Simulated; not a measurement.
# CuBiSeO: one candidate structure, part 3 of 3

Where does CuBiSeO go from the start given, structure listed in a database for this formula (P4/nmm, No. 129)?

DFT PBE, scalar-relativistic, plane waves, PAW.

### Step 4. Changing settings: xc r2scan, dr2_threshold 1.0e-05

input.yaml

```yaml
crystal:
  lattice:
    - [3.9536845525, 0.0, 0.0]
    - [0.0, 3.9536845525, 0.0]
    - [0.0, 0.0, 9.1052056883]
  atoms:
    - { symbol: Cu, position: [0.0, 0.0, 0.5] }
    - { symbol: Cu, position: [0.5, 0.5, 0.5] }
    - { symbol: Bi, position: [0.0, 0.5, 0.860567808] }
    - { symbol: Bi, position: [0.5, 0.0, 0.139432192] }
    - { symbol: Se, position: [0.5, 0.0, 0.6724787198] }
    - { symbol: Se, position: [0.0, 0.5, 0.3275212802] }
    - { symbol: O, position: [0.5, 0.5, 0.0] }
    - { symbol: O, position: [0.0, 0.0, 0.0] }
basis:
  ecutwfc: 420
kpoints:
  mp_grid: { grid: [10, 10, 4] }
hamiltonian:
  xc: r2scan
scf:
  occupations: { method: gaussian, width: 0.01 }
  convergence: { dr2_threshold: 1.0e-05 }
output:
  forces: true
  eigenvalues: true
  stress: true
```

The run is started by

```bash
dft run input.yaml --threads 1 --pin off --max-ram 2560MiB --backend cpu --events-out ev --progress --plain --runs-dir out
```

The program printed, shortened:

```text
Warning: basis.ecutwfc = 420 eV is below the records' recommended 500 eV, and the density's cutoff is lower with it unless basis.ecutrho_ratio is high enough to keep the records' density cutoff: compare with a run at a higher cutoff
Warning: scf.convergence.dr2_threshold = 1e-5 eV is looser than this run's default, which is 1e-7 eV or tighter. The error in the forces grows as the threshold's square root, so leave the key out unless less accurate forces are enough
Warning: output.stress: scf.convergence.dr2_threshold = 1e-5 eV is looser than the 8e-10 eV advised for a printed stress (1e-10 eV for each atom of the cell: 8). What an SCF threshold leaves in a stress goes as its square root, and in the free energy as the threshold itself, and one [...]
Warning: RAYON_NUM_THREADS=1 ignored (pool sized by the plan → 1); use --threads N
[...]
SCF converged after 8 iterations
Free energy (F): -50178.533947 eV
[...]
E sigma→0 (E₀):  -50178.533947 eV
Fermi energy:    12.024606 eV
[...]
--- Forces (eV/Å), atoms counted from 1 ---
  atom   1  Cu     0.00000000     0.00000000     0.00000000
  atom   2  Cu     0.00000000     0.00000000     0.00000000
  atom   3  Bi     0.00000000     0.00000000     0.38647624
  atom   4  Bi     0.00000000     0.00000000    -0.38647624
  atom   5  Se     0.00000000     0.00000000    -0.13043251
  atom   6  Se     0.00000000     0.00000000     0.13043251
  atom   7  O      0.00000000     0.00000000     0.00000000
  atom   8  O      0.00000000     0.00000000     0.00000000
[...]
--- Stress (GPa, compression-positive) ---
       -2.975796       0.000000       0.000000
        0.000000      -2.975796       0.000000
        0.000000       0.000000      -2.672812
  P = ⅓ Tr σ = -2.8748 GPa (-28.748 kbar)
--- Band table (eV; the first three rows and the last of 63) ---
[...]
```

Wall time 79 s (1 thread of Arm Neoverse V1, shared host); peak memory 0.82 GiB.

```csv
run,ending,energy change,pressure (GPa),gap (eV),force (eV/Å),cycles,time
step 3,converged,-,0.0,0.26,0.00,-,5.4 min
variant,converged,not comparable,-2.9,0.55,0.39,8,79 s
```

A change of functional puts the total energy on another scale; the pressure goes from 0.0 to -2.9 GPa, the gap on the mesh goes from 0.26 to 0.55 eV and the largest force goes from 0.00 to 0.39 eV/Å. The cutoff is under what these potentials recommend, as the log warns, so basis error is mixed in.

### Step 5. Results

What follows sums up all 3 parts. Changes of volume or cell count from the first structure of part 1.

Formation energies count from the elements, computed with the same settings in runs not shown here.

| quantity | value |
| --- | --- |
| cell | a = 3.954 Å, b = 3.954 Å, c = 9.105 Å, α = 90.00°, β = 90.00°, γ = 90.00° |
| space group | P4/nmm (No. 129) |
| volume | 17.79 Å³/atom |
| gap on the mesh | 0.26 eV |
| formation energy from the elements | -0.641 eV/atom |

What this shows: The space group stayed P4/nmm, and from the first guess the volume went from 17.68 to 17.79 Å³/atom. With -0.64 eV/atom it lies under the elements, which doesn't yet make it stable against other compounds of them. Spin-orbit coupling is left out, which matters for the bands of Bi.

These are semilocal Kohn-Sham gaps, which aren't the measured quantity. Such gaps usually fall short of the measured ones; spin-orbit coupling, left out here, narrows gaps with Bi, so the two errors partly cancel.
